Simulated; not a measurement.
**GaP (P6_3mc): phonon calculation by linear response**

What are the phonon frequencies of GaP (P6_3mc)? Wanted for GaP (P6_3mc): a phonon calculation by linear response.

All numbers are computed with the Python package of the program. Level of theory: DFT LDA, plane waves, PAW.

## 1. The system

It takes space group P6_3mc (No. 186, hexagonal). The conventional cell has a = 3.842 Å, b = 3.842 Å, c = 6.333 Å, α = 90.00°, β = 90.00°, γ = 120.00°. Around Ga (site symmetry 3m) lie 4 P at 2.36 to 2.37 Å. P (site symmetry 3m) is surrounded by 4 Ga at 2.36 to 2.37 Å.

No structure file is read: the coordinates are typed or built in the script.

## 2. Script

Input file dfpt.py:

```python
"""Zone-centre and zone-boundary phonons of GaP by linear response."""

from pathlib import Path

import dft
from ase import Atoms
import numpy as np

atoms = Atoms(
    ["Ga", "Ga", "P", "P"],
    scaled_positions=[
        (2 / 3, 1 / 3, 0.500054),
        (1 / 3, 2 / 3, 5.4e-05),
        (2 / 3, 1 / 3, 0.873946),
        (1 / 3, 2 / 3, 0.373946),
    ],
    cell=[
        (3.841719, 0.0, 0.0),
        (-1.920859, 3.327026, 0.0),
        (0.0, 0.0, 6.332933),
    ],
    pbc=True,
)
structure = dft.Crystal.from_ase(atoms)

setup = (
    structure.calculation()
    .occupations(dft.OccupationsMethod.FIXED)
    .functional("LDA")
    .scf(tolerance=1e-08)
    .pseudopotentials("paw")
    .kpoints(6, 6, 4)
    .phonons("dfpt", points=[(0, 0, 0), (0.5, 0.5, 0.5), (0, 0, 0.5)])
)
outcome = setup.run(runs_dir="runs")
ph = outcome.phonons

for q in ph.qpoints:
    thz = np.asarray(q.omega_inv_cm) / 33.35641
    print("q = ({:.2f}, {:.2f}, {:.2f})".format(*q.q_frac), np.round(thz, 2) + 0.0, "THz")
```

## 3. The calls as engine input

The package turns the script's settings into the engine's input:

```yaml
crystal:
  lattice:
    - [3.841719, 0.0, 0.0]
    - [-1.920859, 3.327026, 0.0]
    - [0.0, 0.0, 6.332933]
  atoms:
    - { symbol: Ga, position: [0.6666666666666666, 0.3333333333333333, 0.500054] }
    - { symbol: Ga, position: [0.3333333333333333, 0.6666666666666666, 5.4e-05] }
    - { symbol: P, position: [0.6666666666666666, 0.3333333333333333, 0.873946] }
    - { symbol: P, position: [0.3333333333333333, 0.6666666666666666, 0.373946] }
kpoints:
  mp_grid:
    grid: [6, 6, 4]
hamiltonian:
  xc: lda
  pseudopotentials:
    kind: paw
scf:
  convergence:
    dr2_threshold: 1.0e-08
  occupations:
    method: fixed
phonons:
  method: dfpt
  qpoints:
    - [0.0, 0.0, 0.0]
    - [0.5, 0.5, 0.5]
    - [0.0, 0.0, 0.5]
```

## 4. Launch

On the command line:

```sh
$ python dfpt.py
```

Standard output:

```text
DeckWarning: basis.ecutwfc = 420 eV, auto-derived from the records' recommended cutoffs: set by Ga (normal level)
q = (0.00, 0.00, 0.00) [ 0.    0.    0.    2.34  2.34  6.77 10.21 10.21 10.43 10.54 10.54 10.73] THz
q = (0.50, 0.50, 0.50) [ 2.92  2.92  3.    3.    6.86  6.86 10.23 10.23 10.46 10.46 10.55 10.55] THz
q = (0.00, 0.00, 0.50) [ 1.98  1.98  1.98  1.98  4.75  4.75 10.32 10.32 10.32 10.32 11.13 11.13] THz
```

(Warnings from the package without file and line.)

Wall time 74 s (1 thread of Intel Xeon 6975P-C (Granite Rapids), shared host); peak memory 0.75 GiB.

## 5. The run's own record

From the engine's report, whether the script printed it or not:

```
                                                                  item        value
                                                     SCF cycles in all            7
                                                       k-points solved           21
                                                           plane waves         1581
                                                                 bands           22
                                                     valence electrons           36
                                                      free energy (eV)  -8867.45898
                                                      Fermi level (eV)        6.948
lowest empty less highest filled level on the mesh, by band count (eV)        1.192
```

## 6. The modes

Frequencies in cm⁻¹ (negative: imaginary):

| q | frequencies |
| --- | --- |
| 0.000 0.000 0.000 | 0 0 0 78 78 226 340 340 348 352 352 358 |
| 0.500 0.500 0.500 | 97 97 100 100 229 229 341 341 349 349 352 352 |
| 0.000 0.000 0.500 | 66 66 66 66 158 158 344 344 344 344 371 371 |

## 7. Summary of results

```
                       quantity                               value
                    free energy  -8867.4590 eV (-2216.8647 eV/atom)
                gap on the mesh                             1.19 eV
              highest frequency                            371 cm⁻¹
imaginary modes at these points                                none
```

In words: All modes computed here are real. The highest lies at 371 cm⁻¹ (11.1 THz). On the mesh the gap is 1.19 eV; the true edges may lie between its points. Gaps at this rung are as a rule too small against experiment. Caveats:
- The cell isn't relaxed first, so the values belong to this volume.
- No non-analytic term is added, so at the zone centre the longitudinal optical modes of a polar crystal aren't split off.
- The structure comes from a database of computed cells and needn't be a stable or known phase.
- The structure is taken as given; imaginary modes can come from an unrelaxed or unstable start.
